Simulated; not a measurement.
# HfScN3: from a guess to a relaxed structure, part 2 of 3

Where does this trial cell of HfScN3 go when cell and atoms are let free?

DFT PBE, scalar-relativistic, plane waves, PAW.

### 4 Another rough relaxation

The end of the coarse run is made exact in the group found at a tolerance of 0.06 Å and reduced to its primitive cell.

Input file input.yaml:

```yaml
crystal:
  lattice:
    - [3.2683559975, 0.0, 0.0]
    - [0.0, 3.2683559975, 0.0]
    - [0.0, 0.0, 5.8037431487]
  atoms:
    - { symbol: Hf, position: [0.5, 0.5, 0.7012514534] }
    - { symbol: Sc, position: [0.0, 0.0, 0.1870390457] }
    - { symbol: "N", position: [0.0, 0.5, 0.9619025386] }
    - { symbol: "N", position: [0.5, 0.0, 0.9619025386] }
    - { symbol: "N", position: [0.0, 0.0, 0.5479014436] }
basis:
  ecutwfc: 420
kpoints:
  mp_grid: { grid: [6, 6, 4] }
hamiltonian:
  xc: pbe
scf:
  occupations: { method: gaussian, width: 0.1 }
  lower_state_search: "off"
output:
  forces: true
  stress: true
  eigenvalues: true
relax:
  adjacent_minimum: "off"
  f_tol: 0.04
  max_steps: 70
  cell: { stress_tol: 0.4 }
```

Command:

```bash
> dft run input.yaml --threads 1 --pin off --max-ram 2560MiB --backend cpu --events-out ev --progress --plain --runs-dir out
```

The log of the run, cut to the lines that bear on the results:

```text
[...]
relax step   5: F+E_penalty+E_count = -19012.13345466 eV  Δ(F+E_penalty+E_count) = -5.342e-4 eV  max|allowed force component| = 2.087e-2 eV/Å  Δτ_max = 0.0000 Å  P = +0.087 GPa  Ω = 62.218 Å³  stress off target by 1.11e-1 GPa  SCF on the basis re-selected at this cell (its energy is not [...]
SCF converged after 4 iterations
Free energy (F): -19012.133455 eV
[...]
E sigma→0 (E₀):  -19012.132238 eV
[...]
    - [0.0, 3.2802848177856454, 0.0]
    - [-7.907716112441582e-33, 0.0, 5.7822291147791836]
  atoms:
    - { symbol: Hf, position: [0.49999999999999994, 0.49999999999999994, 0.7041561648902445] }
    - { symbol: Sc, position: [1.1078194352810867e-33, 0.0, 0.18554081594991492] }
    - { symbol: N, position: [6.3640690962956075e-34, 0.49999999999999994, 0.9613894734297145] }
    - { symbol: N, position: [0.49999999999999994, 0.0, 0.9613894734297145] }
    - { symbol: N, position: [-1.013536930150781e-33, 0.0, 0.5475210922004115] }
```

Run time: 60 s. Hardware: 1 thread of Intel Xeon at 2.50GHz (Skylake/Cascade Lake), shared host; peak memory 0.39 GiB.

### 5 Spin check on a coarse mesh

Input file input.yaml:

```yaml
crystal:
  lattice:
    - [3.2802848178, 0.0, 0.0]
    - [0.0, 3.2802848178, 0.0]
    - [0.0, 0.0, 5.7822291148]
  atoms:
    - { symbol: Hf, position: [0.5, 0.5, 0.7041561649] }
    - { symbol: Sc, position: [0.0, 0.0, 0.1855408159], spin: 1.0 }
    - { symbol: "N", position: [0.0, 0.5, 0.9613894734] }
    - { symbol: "N", position: [0.5, 0.0, 0.9613894734] }
    - { symbol: "N", position: [0.0, 0.0, 0.5475210922] }
basis:
  ecutwfc: 420
kpoints:
  mp_grid: { grid: [6, 6, 4] }
hamiltonian:
  xc: pbe
scf:
  occupations: { method: gaussian, width: 0.1 }
  lower_state_search: "off"
output:
  forces: true
  stress: true
  eigenvalues: true
  populations: true
magnetization:
  spin_polarized: true
```

Command:

```bash
> dft run input.yaml --threads 1 --pin off --max-ram 2560MiB --backend cpu --events-out ev --progress --plain --runs-dir out
```

The log of the run, cut to the lines that bear on the results:

```text
[...]
SCF converged after 18 iterations
Magnetization: 0.0000 μB (26.0000 up, 26.0000 down)
Absolute magnetization: 0.0000 μB (∫|ρ↑−ρ↓|, with the PAW one-centre terms)
Spin contamination: 0.0000 ħ² per cell (⟨S²⟩ above its minimum at these occupations)
[...]
        0.000000       0.110639       0.000000
       -0.000000       0.000000       0.038513
  P = ⅓ Tr σ = 0.0866 GPa (0.866 kbar)
--- Band table (eV; the first three rows and the last of 60) ---
[...]
--- Löwdin populations: 5 sites ---
  site symbol       q [e]    m [muB]
     0     Hf     24.9222    -0.0000
     1     Sc     10.1277     0.0000
     2      N      5.4888     0.0000
     3      N      5.4888     0.0000
     4      N      5.8411     0.0000
  spilling = 0.002526 (of n_electrons = 52.000000)
```

Wall time 42 s (1 thread of Intel Xeon at 2.50GHz (Skylake/Cascade Lake), shared host); peak memory 0.41 GiB.

Per atom:

```
atom  Löwdin electrons
 Hf1             24.92
 Sc2             10.13
  N3              5.49
  N4              5.49
  N5              5.84
```

The same cell is solved with trial moments on Sc. The largest site moment that stays is 0.00 μB and the cell's total 0.00 μB. The workflow keeps spin only above 0.25 μB on a site, so the next run goes without spin.

(Continued in part 3 of 3.)
